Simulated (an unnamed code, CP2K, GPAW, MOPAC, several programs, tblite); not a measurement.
# Na3BrO from cheap methods to r2SCAN, part 2 of 2

Na3BrO is computed with 10 methods, up to r2SCAN.

Several programs; a static lattice, no spin polarisation.

## Step 6: GLLB-SC (model potential, GPAW 26.7.0)

GLLB-SC adds a derivative discontinuity to the Kohn-Sham gap; it has no energy to relax with.

Input file run.py:

```python
import json
from ase import Atoms
from gpaw import GPAW, PW, FermiDirac

atoms = Atoms(['Na', 'Na', 'Na', 'Br', 'O'],
              cell=[[4.53581433, 0.0, 0.0], [0.0, 4.53581433, 0.0], [0.0, 0.0, 4.53581433]],
              scaled_positions=[[0.0, 0.5, 0.5], [0.5, 0.0, 0.5], [0.5, 0.5, 0.0], [0.0, 0.0, 0.0], [0.5, 0.5, 0.5]],
              pbc=True)
calc = GPAW(mode=PW(400), xc='GLLBSC', kpts={'size': (4, 4, 4), 'gamma': True},
            occupations=FermiDirac(0.02), maxiter=100, legacy_gpaw=True, txt='gpaw.txt')
atoms.calc = calc
res = {'energy': atoms.get_potential_energy(force_consistent=True)}
res['electrons'] = calc.get_number_of_electrons()
res['k'] = calc.get_ibz_k_points().tolist()
res['levels'] = [calc.get_eigenvalues(kpt=i).tolist() for i in range(len(res['k']))]
points = [[0.0, 0.0, 0.0], [0.0, 0.5, 0.0], [0.5, 0.5, 0.0], [0.5, 0.5, 0.5]]
bands = calc.fixed_density(kpts=points, symmetry='off', nbands=round(res['electrons']) // 2 + 6, convergence={'bands': -2}, txt='bands.txt')
res['points'] = [bands.get_eigenvalues(kpt=i).tolist() for i in range(len(points))]
homo, lumo = bands.get_homo_lumo()
potential = calc.hamiltonian.xc.response.calculate_discontinuity_potential(homo, lumo)
res['discontinuity'] = bands.hamiltonian.xc.response.calculate_discontinuity(potential)
json.dump(res, open('results.json', 'w'))
print('free energy (eV):', round(res['energy'], 5))
```

On the command line:

```console
$ python run.py
```

The program printed, shortened:

```text
[...]
  mode: {ecut: 400.0,
[...]
    cutoffs:
[...]
  Cutoff energy: 400.000 eV
[...]
  Total Charge: 0.000000
[...]
Number of atoms: 5
[...]
Number of bands in calculation: 25
Number of valence electrons: 34
[...]
iter:   1   -23.932127
[...]
iter:  18   -16.011669c  -8.65c -5.14c
Converged after 18 iterations.
Dipole moment: (-0.000000, -0.000000, -0.000000) |e|*Ang
Energy contributions relative to reference atoms: (reference = -86110.385599)
Kinetic:        +40.217339
Potential:      -31.765932
External:        +0.000000
XC:             -24.613534
Entropy (-ST):   -0.000000
Local:           +0.150458
SIC:             +0.000000
--------------------------
Free energy:    -16.011669
Extrapolated:   -16.011669
GLLBSC response reference energy: -0.97374 eV (from HOMO)
[...]
 Kpt  Band  Eigenvalues  Occupancy
  0    15     -0.97398    2.00000
  0    16     -0.97398    2.00000
  0    17      2.90435    0.00000
  0    18      5.73601    0.00000
  1    15     -1.02702    2.00000
  1    16     -1.02691    2.00000
  1    17      3.80744    0.00000
  1    18      5.96526    0.00000
Fermi level: 0.41176
Gap: 3.878 eV
Transition (v -> c):
  (s=0, k=0, n=16, [0.00, 0.00, 0.00]) -> (s=0, k=0, n=17, [0.00, 0.00, 0.00])
No difference between direct/indirect transitions
free energy (eV): -16.01167
```

Kohn-Sham gap 3.88 eV; with the derivative discontinuity of 1.78 eV the gap is 5.66 eV.

## Step 7: PBE (plane waves, the unnamed code)

Input file input.yaml:

```yaml
crystal:
  lattice:
    - [4.5358143263, 0.0, 0.0]
    - [0.0, 4.5358143263, 0.0]
    - [0.0, 0.0, 4.5358143263]
  atoms:
    - { symbol: Na, position: [0.0, 0.5, 0.5] }
    - { symbol: Na, position: [0.5, 0.0, 0.5] }
    - { symbol: Na, position: [0.5, 0.5, 0.0] }
    - { symbol: Br, position: [0.0, 0.0, 0.0] }
    - { symbol: O, position: [0.5, 0.5, 0.5] }
kpoints:
  mp_grid: { grid: [6, 6, 6] }
  band_path:
    path: [[0.0, 0.0, 0.0], [0.0, 0.5, 0.0], [0.5, 0.5, 0.0], [0.5, 0.5, 0.5]]
    npoints: 1
hamiltonian:
  xc: pbe
scf:
  occupations: { method: fixed }
  n_extra_bands: 5
output:
  forces: true
  stress: true
  eigenvalues: true
```

On the command line:

```console
$ dft run input.yaml --threads 2 --pin off --max-ram 3686MiB --backend cpu --events-out ev --progress --plain --runs-dir out
```

The program printed:

```text
Warning: RAYON_NUM_THREADS=2 ignored (pool sized by the plan → 2); use --threads N
scf.n_extra_bands = 5 over 20 filled bands (N_el = 40.0): the run solves 25 bands
Engine: dft, aarch64-unknown-linux-gnu
Pseudopotentials: kind: paw
Pseudopotential: Na, paw, valence charge 9, recommended cutoff 420 eV (normal), Na.paw
Pseudopotential: Br, paw, valence charge 7, recommended cutoff 420 eV (normal), Br.paw
Pseudopotential: O, paw, valence charge 6, recommended cutoff 420 eV (normal), O.paw
Functional definition: PBE
  parameter kappa = 0.804
  parameter beta = 0.06672455060314922
  exchange = pbe_x(kappa = kappa, mu = beta*pi^2/3)
  correlation = pbe_c(beta = beta)
Crystal: 5 atoms, lattice volume = 93.318 Å³
Basis set: ecut = 420 eV, 1839 PW (Γ), exchange–correlation on 64×64×64 points (8 copies of the dense FFT grid, shifted against one another)
Bands: 25, of which v1, the nominal top of the filled ones, is band 20 counted from 1 (19 counted from 0)
Symmetry: 48 space group operations
Space group: Pm-3m (ITA 221), of the structure as read, at distance tolerance 4.5e-5 Å
k-points: 20 of 216
Non-local potential: Na, projectors of the file, l = 0: 3, l = 1: 2, l = 2: 1
Non-local potential: Br, projectors of the file, l = 0: 2, l = 1: 2, l = 2: 2
Non-local potential: O, projectors of the file, l = 0: 2, l = 1: 2, l = 2: 1
PAW form: soft (Blöchl's): semilocal exchange-correlation on the pseudo side does not see the compensation charge
PAW one-centre angular grid: Na, 110 points (default); XC on 64 Gauss nodes
PAW one-centre angular grid: Br, 110 points (default); XC on 64 Gauss nodes
PAW one-centre angular grid: O, 110 points (default); XC on 64 Gauss nodes
Initial density: superposition of atomic densities (neutral atoms: chi_scale 0, normalization atom), corrected by the library's trained network
Initial wavefunctions: pseudopotential atomic-orbital guess
Functional: x = pbe(κ = 0.804, μ = 0.2195149727645171), c = pbe(β = 0.06672455060314922)
SCF iter   1: F=—  HF=-7814.283377 eV  |F-HF|=—  |Δ(HF+E_count)|=         —  Δρ=2.02e-3  dr2=7.17e-3  ethr=1.77e-3  ⟨swp⟩=5.2  Hψ=1807  notcnv=0  defer=50
preconditioner: auto → Resta (q_TF=auto, 2.369 Å⁻¹)  ε∞=2.2  [insulator: Δε(μ)=2.095 eV  Ē_g=20.318 eV  n_scr=18 (ndim 8)  ℏωp=22.4 eV  f_vac=0.012  ε∞_Penn≈2.2]
SCF iter   2: F=—  HF=-7814.281448 eV  |F-HF|=—  |Δ(HF+E_count)|=   1.93e-3  Δρ=2.05e-3  dr2=2.73e-3  ethr=1.79e-5  ⟨swp⟩=2.2  Hψ=867  notcnv=0  defer=56
SCF iter   3: F=—  HF=-7814.280986 eV  |F-HF|=—  |Δ(HF+E_count)|=   4.62e-4  Δρ=4.33e-4  dr2=3.76e-4  ethr=6.82e-6  ⟨swp⟩=2.0  Hψ=652  notcnv=0  defer=54
SCF iter   4: F=—  HF=-7814.281013 eV  |F-HF|=—  |Δ(HF+E_count)|=   2.73e-5  Δρ=2.65e-4  dr2=9.84e-5  ethr=9.40e-7  ⟨swp⟩=2.0  Hψ=676  notcnv=0  defer=56
SCF iter   5: F=—  HF=-7814.279645 eV  |F-HF|=—  |Δ(HF+E_count)|=   1.37e-3  Δρ=1.44e-4  dr2=3.00e-5  ethr=2.46e-7  ⟨swp⟩=2.7  Hψ=721  notcnv=0  defer=23
SCF iter   6: F=—  HF=-7814.279645 eV  |F-HF|=—  |Δ(HF+E_count)|=   1.34e-7  Δρ=8.28e-5  dr2=9.46e-6  ethr=7.49e-8  ⟨swp⟩=2.0  Hψ=628  notcnv=0  defer=29
SCF iter   7: F=—  HF=-7814.279642 eV  |F-HF|=—  |Δ(HF+E_count)|=   2.64e-6  Δρ=2.82e-5  dr2=1.05e-6  ethr=2.36e-8  ⟨swp⟩=2.0  Hψ=576  notcnv=0  defer=25
SCF iter   8: F=-7814.279642 eV  HF=-7814.279642 eV  |F-HF|=4.52e-8  |Δ(HF+E_count)|=   3.49e-7  Δρ=5.94e-6  dr2=5.77e-8  ethr=2.50e-10  ⟨swp⟩=9.4  Hψ=2751  notcnv=0
SCF 1 converged in 8 iterations: F = -7814.279642 eV  dr2 = 5.77e-8
NSCF: frozen V_eff on 4 k-points
SCF converged after 8 iterations
Free energy (F): -7814.279642 eV
Harris-Foulkes:  -7814.279642 eV  (|F-HF|=4.52e-8)
Internal energy: -7814.279642 eV  (E = F + TS)
E sigma→0 (E₀):  -7814.279642 eV
Fermi energy:    3.701555 eV
--- Per-component energies (eV) ---
  E_band       = -632.185754
  E_kinetic    = 673.281651
  E_local      = -4483.313170  (includes V_loc(G=0)·N_el)
  E_nonlocal   = 464.408542
  E_hartree    = 1615.411688
  E_xc         = -458.179979
  E_vxc        = -351.832969  (∫ρ·V_xc dr)
  E_paw        = -3193.506818  (= ΣΔE_a)
  E_vpaw       = -165.558372  (= ΣTr[D̂ρ^β])
  E_aug_tail   = 0.002357  (compensation charges beyond the density's cutoff)
  E_ewald      = -2432.383912
  E_smearing   = -0.000000  (= −TS)
  E_closure    = 0.000000  (closes the sum)
  Σ components = -7814.279642   (vs F -7814.279642, Δ=0.00e0)
--- Forces (eV/Å), atoms counted from 1 ---
  atom   1  Na     0.00000000     0.00000000     0.00000000
  atom   2  Na     0.00000000    -0.00000000     0.00000000
  atom   3  Na     0.00000000     0.00000000    -0.00000000
  atom   4  Br    -0.00000000     0.00000000     0.00000000
  atom   5  O     -0.00000000    -0.00000000     0.00000000
  max |Σ_I F_I| component: 1.57e-28 eV/Å
--- Stress (GPa, compression-positive) ---
        1.617662       0.000000       0.000000
        0.000000       1.617662       0.000000
        0.000000       0.000000       1.617662
  P = ⅓ Tr σ = 1.6177 GPa (16.177 kbar)
--- Band table (eV; the first three rows and the last of 20) ---
[... 4 lines left out ...]
```

Run time: 1.7 s. Hardware: 2 threads of Arm Neoverse V2, shared host; peak memory 0.33 GiB.

Gap 2.02 eV; pressure 1.6 GPa.

An earlier relaxation at this level, not shown, gives 19.55 Å³ an atom.

Further single points at scaled volumes (its own cell, shape and fractional coordinates held; logs not shown):

```csv
volume (Å³/atom),"energy (meV/atom, from the lowest)"
18.37,7.8
18.96,1.9
19.55,0.0
20.13,1.6
20.72,6.1
```

A third-order Birch-Murnaghan fit gives V₀ = 19.56 Å³ an atom and B₀ = 31 GPa, with shape and fractional coordinates held.

## Step 8: r2SCAN (plane waves, the unnamed code)

Edit input.yaml of step 7 so:

```diff
@@ -17,3 +17,3 @@
 hamiltonian:
-  xc: pbe
+  xc: r2scan
 scf:
```

On the command line:

```console
$ dft run input.yaml --threads 2 --pin off --max-ram 3686MiB --backend cpu --events-out ev --progress --plain --runs-dir out
```

The program printed, shortened:

```text
Warning: RAYON_NUM_THREADS=2 ignored (pool sized by the plan → 2); use --threads N
scf.n_extra_bands = 5 over 20 filled bands (N_el = 40.0): the run solves 25 bands
[...]
Pseudopotentials: kind: paw
Pseudopotential: Na, paw, valence charge 9, recommended cutoff 500 eV (meta_gga), Na.paw
Pseudopotential: Br, paw, valence charge 7, recommended cutoff 500 eV (meta_gga), Br.paw
Pseudopotential: O, paw, valence charge 6, recommended cutoff 500 eV (meta_gga), O.paw
Functional definition: r2SCAN
[...]
Crystal: 5 atoms, lattice volume = 93.318 Å³
Basis set: ecut = 500 eV, 2373 PW (Γ), exchange–correlation on 144×144×144 points (64 copies of the dense FFT grid, shifted against one another)
Bands: 25, of which v1, the nominal top of the filled ones, is band 20 counted from 1 (19 counted from 0)
Symmetry: 48 space group operations
Space group: Pm-3m (ITA 221), of the structure as read, at distance tolerance 4.5e-5 Å
[...]
SCF iter   7: F=-7832.478419 eV  HF=-7832.478419 eV  |F-HF|=1.40e-8  |Δ(HF+E_count)|=   2.93e-7  Δρ=3.66e-6  dr2=9.90e-9  dr2_τ=1.09e-9  ethr=2.50e-10  ⟨swp⟩=10.5  Hψ=2445  notcnv=0
[...]
NSCF: frozen V_eff on 4 k-points
SCF converged after 7 iterations
Free energy (F): -7832.478419 eV
[...]
E sigma→0 (E₀):  -7832.478419 eV
Fermi energy:    3.435284 eV
[...]
--- Forces (eV/Å), atoms counted from 1 ---
  atom   1  Na     0.00000000    -0.00000000    -0.00000000
  atom   2  Na    -0.00000000    -0.00000000     0.00000000
  atom   3  Na     0.00000000     0.00000000    -0.00000000
  atom   4  Br     0.00000000     0.00000000     0.00000000
  atom   5  O      0.00000000    -0.00000000    -0.00000000
[...]
--- Stress (GPa, compression-positive) ---
       -0.000181       0.000000       0.000000
        0.000000      -0.000181       0.000000
        0.000000       0.000000      -0.000181
  P = ⅓ Tr σ = -0.0002 GPa (-0.002 kbar)
--- Band table (eV; the first three rows and the last of 20) ---
[... band rows left out ...]
[...]
```

Run time: 4.4 s. Hardware: 2 threads of Arm Neoverse V2, shared host; peak memory 0.55 GiB.

Gap 2.61 eV; pressure 0.0 GPa.

An earlier relaxation at this level, not shown, gives 18.66 Å³ an atom.

Further single points at scaled volumes (its own cell, shape and fractional coordinates held; logs not shown):

```csv
volume (Å³/atom),"energy (meV/atom, from the lowest)"
17.54,8.5
18.10,2.0
18.66,0.0
19.22,1.8
19.78,6.8
```

A third-order Birch-Murnaghan fit gives V₀ = 18.66 Å³ an atom and B₀ = 36 GPa, with shape and fractional coordinates held.

## Step 9: All methods side by side

Run the same way but not shown above: PM7, PBE/SZV, coarse PBE.

Gap and time are those of the single point on the reference cell; the volume comes from each method's relaxation, or else from its energy curve; the modulus is at fixed shape. Times are rough (shared host). GLLB-SC's gap includes its derivative discontinuity.

```csv
method,kind,gap (eV),volume (Å³/atom),B₀ (GPa),atoms computed,CPU time
PM6,semi-empirical,9.74,–,–,40,–
PM7,semi-empirical,13.17,17.67,112,40,–
GFN1-xTB (tblite),tight binding,0.05,–,–,40,–
GFN2-xTB (tblite),tight binding,0.02,–,–,40,–
PBE/DZVP,small basis,2.01,–,–,5,–
PBE/SZV,small basis,0.83,–,–,5,–
coarse PBE,low cutoff and mesh,1.99,–,–,5,0.75 s
GLLB-SC,model potential,5.66,–,–,5,–
PBE,plane waves,2.02,19.55,31,5,3.2 s
r2SCAN,plane waves,2.61,18.66,36,5,8.6 s
```

## Step 10: What came out

This closing draws on all 2 parts.

```
                                      quantity                                  value
                                        r2SCAN  gap 2.61 eV, 18.66 Å³/atom, B₀ 36 GPa
gap: nearest and farthest of the other methods   PBE/DZVP (-0.60 eV), PM7 (+10.56 eV)
```

What this shows: For the gap, of the 8 methods compared (full PBE left aside), PBE/DZVP comes nearest to r2SCAN and PM7 is farthest. A minimal basis or a coarse cutoff and mesh shifts results by its own error, so closeness to r2SCAN can be chance. Cluster runs see only the k-points that fold onto the zone centre, so their gaps can miss the band edges. GLLB-SC is compared with its derivative discontinuity added. No volume is given for PM6, GFN1-xTB (tblite), GFN2-xTB (tblite), PBE/DZVP, PBE/SZV, coarse PBE, which can hide a larger miss. r2SCAN is a yardstick, not the truth: it usually gives gaps below the measured ones.
